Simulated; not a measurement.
# TaH (singlet): one geometry, many settings at distance Ta1–H2 = 3.254 Å, part 2 of 2

Gaussian basis; the settings change from run to run. Earlier steps stand in the parts before.

### 6 MP2 on UHF/def2-SVP

Contents of in.yaml:

```yaml
crystal:
  periodic: [false, false, false]
  atoms:
    - {symbol: Ta, position_ang: [0.000000, 0.000000, 0.000000]}
    - {symbol: H, position_ang: [0.000000, 0.000000, 3.254000]}
basis:
  gaussian: {orbitals: def2-SVP}
magnetization: {spin_polarized: true, initial_magnetization: 0}
correlation: {method: mp2, electrons: valence}
scf: {lower_state_search: full}
output: {forces: true}
```

On the command line:

```
$ dft run in.yaml --threads 1 --pin off --events-out ev --progress --plain --max-ram 2393MiB
```

Output:

```text
Functional definition: HF
  name "HF"
  cite "Fock, Z. Phys. 61, 126 (1930) doi:10.1007/BF01340294"
  parent pbe
  exchange = exact_x
  correlation = 0
368 factors; integrals over basis functions are off by at most 3.7e-4 eV
mean field evaluation 1: about -1537.6571 eV, gradient 1.5e1 eV
mean field evaluation 2: about -1537.6602 eV, gradient 1.5e1 eV
mean field evaluation 4: about -1540.9648 eV, gradient 2.4e0 eV
mean field evaluation 8: about -1541.2968 eV, gradient 2.9e-1 eV
mean field evaluation 16: about -1541.2970 eV, gradient 2.4e-6 eV
mean field evaluation 32: about -1544.2257 eV, gradient 3.0e-1 eV
mean field evaluation 64: about -1544.3164 eV, gradient 1.7e-5 eV
mean field evaluation 96: about -1544.3164 eV, gradient 4.5e-2 eV
mean field evaluation 128: about -1541.8682 eV, gradient 3.3e-1 eV
mean field evaluation 160: about -1544.2420 eV, gradient 4.5e-2 eV
mean field evaluation 192: about -1544.3122 eV, gradient 1.2e-1 eV
mean field evaluation 224: about -1544.3159 eV, gradient 2.4e-1 eV
mean field evaluation 256: about -1544.0209 eV, gradient 3.9e0 eV
mean field evaluation 288: about -1544.3155 eV, gradient 2.8e-1 eV
mean field evaluation 320: about -1544.1059 eV, gradient 8.3e-3 eV
mean field evaluation 352: about -1544.2093 eV, gradient 9.0e-1 eV
mean field evaluation 384: about -1543.9398 eV, gradient 1.3e0 eV
mean field evaluation 416: about -1544.3164 eV, gradient 3.3e-2 eV
mean field evaluation 448: about -1544.1989 eV, gradient 5.3e-2 eV
mean field evaluation 480: about -1544.3164 eV, gradient 2.7e-3 eV
mean field evaluation 512: about -1540.4154 eV, gradient 1.2e1 eV
mean field evaluation 544: about -1544.2067 eV, gradient 3.7e-2 eV
mean field evaluation 576: about -1544.0230 eV, gradient 1.6e-4 eV
mean field evaluation 608: about -1542.6537 eV, gradient 7.4e0 eV
mean field evaluation 640: about -1544.2325 eV, gradient 4.1e-1 eV
mean field evaluation 672: about -1544.0591 eV, gradient 2.7e-3 eV
mean field evaluation 704: about -1544.3154 eV, gradient 3.1e-1 eV
mean field evaluation 736: about -1544.2448 eV, gradient 2.0e-1 eV
mean field evaluation 768: about -1544.3160 eV, gradient 3.6e-2 eV
mean field evaluation 800: about -1544.2119 eV, gradient 4.1e0 eV
mean field evaluation 832: about -1544.3129 eV, gradient 3.4e-2 eV
mean field evaluation 864: about -1544.2972 eV, gradient 9.3e-1 eV
mean field evaluation 896: about -1544.3121 eV, gradient 5.3e-2 eV
mean field evaluation 928: about -1544.3164 eV, gradient 1.9e-2 eV
mean field evaluation 960: about -1544.3136 eV, gradient 3.0e-1 eV
mean field evaluation 992: about -1544.3095 eV, gradient 6.2e-1 eV
mean field evaluation 1024: about -1544.3152 eV, gradient 1.1e-1 eV
mean field evaluation 1056: about -1544.3152 eV, gradient 2.0e-2 eV
mean field evaluation 1088: about -1543.9392 eV, gradient 2.4e0 eV
mean field evaluation 1120: about -1544.2218 eV, gradient 1.6e-1 eV
mean field evaluation 1152: about -1544.2290 eV, gradient 1.9e-5 eV
mean field evaluation 1184: about -1543.9386 eV, gradient 2.0e0 eV
mean field evaluation 1216: about -1544.0353 eV, gradient 1.7e-1 eV
mean field evaluation 1248: about -1544.3162 eV, gradient 1.0e-2 eV
mean field evaluation 1280: about -1541.2970 eV, gradient 3.1e-3 eV
mean field evaluation 1312: about -1538.6731 eV, gradient 2.7e0 eV
mean field evaluation 1344: about -1544.2360 eV, gradient 1.1e-1 eV
mean field evaluation 1376: about -1544.2146 eV, gradient 2.5e-1 eV
mean field evaluation 1408: about -1544.3046 eV, gradient 1.3e0 eV
mean field evaluation 1440: about -1544.2128 eV, gradient 2.5e0 eV
mean field evaluation 1472: about -1542.1992 eV, gradient 1.3e0 eV
mean field evaluation 1504: about -1543.4125 eV, gradient 8.8e-2 eV
mean field evaluation 1536: about -1544.3165 eV, gradient 1.1e-2 eV
mean field evaluation 1568: about -1540.4610 eV, gradient 1.3e0 eV
mean field -1544.31644290 eV, -56.7525825014 hartree, gradient 2.0e-10 eV, S^2 2.249889; 61 other end points of the search recorded, 0 dependent functions left out
reference -1544.31644290 eV, -56.7525825014 hartree; 7, 7 occupied and 30, 30 virtual orbitals, 368 factors
second order -4.70013463 eV of doubles, -0.00000000 eV of singles
the calculation of the forces begins
Total energy: -1549.01657753 eV, -56.9253092633 hartree
Atom 0 at     0.000000     0.000000     0.000000 Å, force    -0.000000    -0.000000     0.155153 eV/Å
Atom 1 at     0.000000     0.000000     3.254000 Å, force     0.000000     0.000000    -0.155153 eV/Å
Dipole moment:     0.010387    -0.000000    -0.030616 e Å
```

It took 6 s on 1 thread of Arm Neoverse V2, shared host.

From the report: ⟨S²⟩ of the determinant 2.250 (pure singlet: 0.00). The determinant is far from a pure spin state, so its energy mixes those of several spin states (harmless only where they are near-degenerate, as at dissociation).

### 7 All runs side by side

Where basis and cores are those of an earlier FCI/def2-SVP run (-1545.9851 eV), and the state is the same kind, the miss against it is given. † marks a result that the program doubts.

| level | correlated | functions | energy (eV) | from FCI (meV) | time |
| --- | --- | --- | --- | --- | --- |
| HF/def2-SVP |  | 37 | -1541.2975 | 4687.6 | 0.09 s |
| NEVPT2(4,2)/def2-mTZVP † | outside noble gas | 39 | -1542.6040 |  | 1.4 s |
| HF/def2-SVP |  | 37 | -1541.3035 |  | 0.54 s |
| CCSDT(Q)/B on UHF/def2-SVP † | outside noble gas | 37 | -1545.9912 | -6.1 | 26 s |
| MP2 on UHF/def2-SVP | valence | 37 | -1549.0166 |  | 6 s |

### 8 Outcome

What follows sums up all 2 parts.

```
quantity                               value
    runs                                   5
quickest                 HF/def2-SVP, 0.09 s
 slowest  CCSDT(Q)/B on UHF/def2-SVP †, 26 s
```

Total energies in different bases, with other cores or another treatment of relativity can't be set against each other. CCSDT(Q)/B on UHF/def2-SVP † took 284 times as long as HF/def2-SVP; the jobs differ in more than the method. Hartree-Fock, CASSCF and CASCI lack dynamic correlation by design.
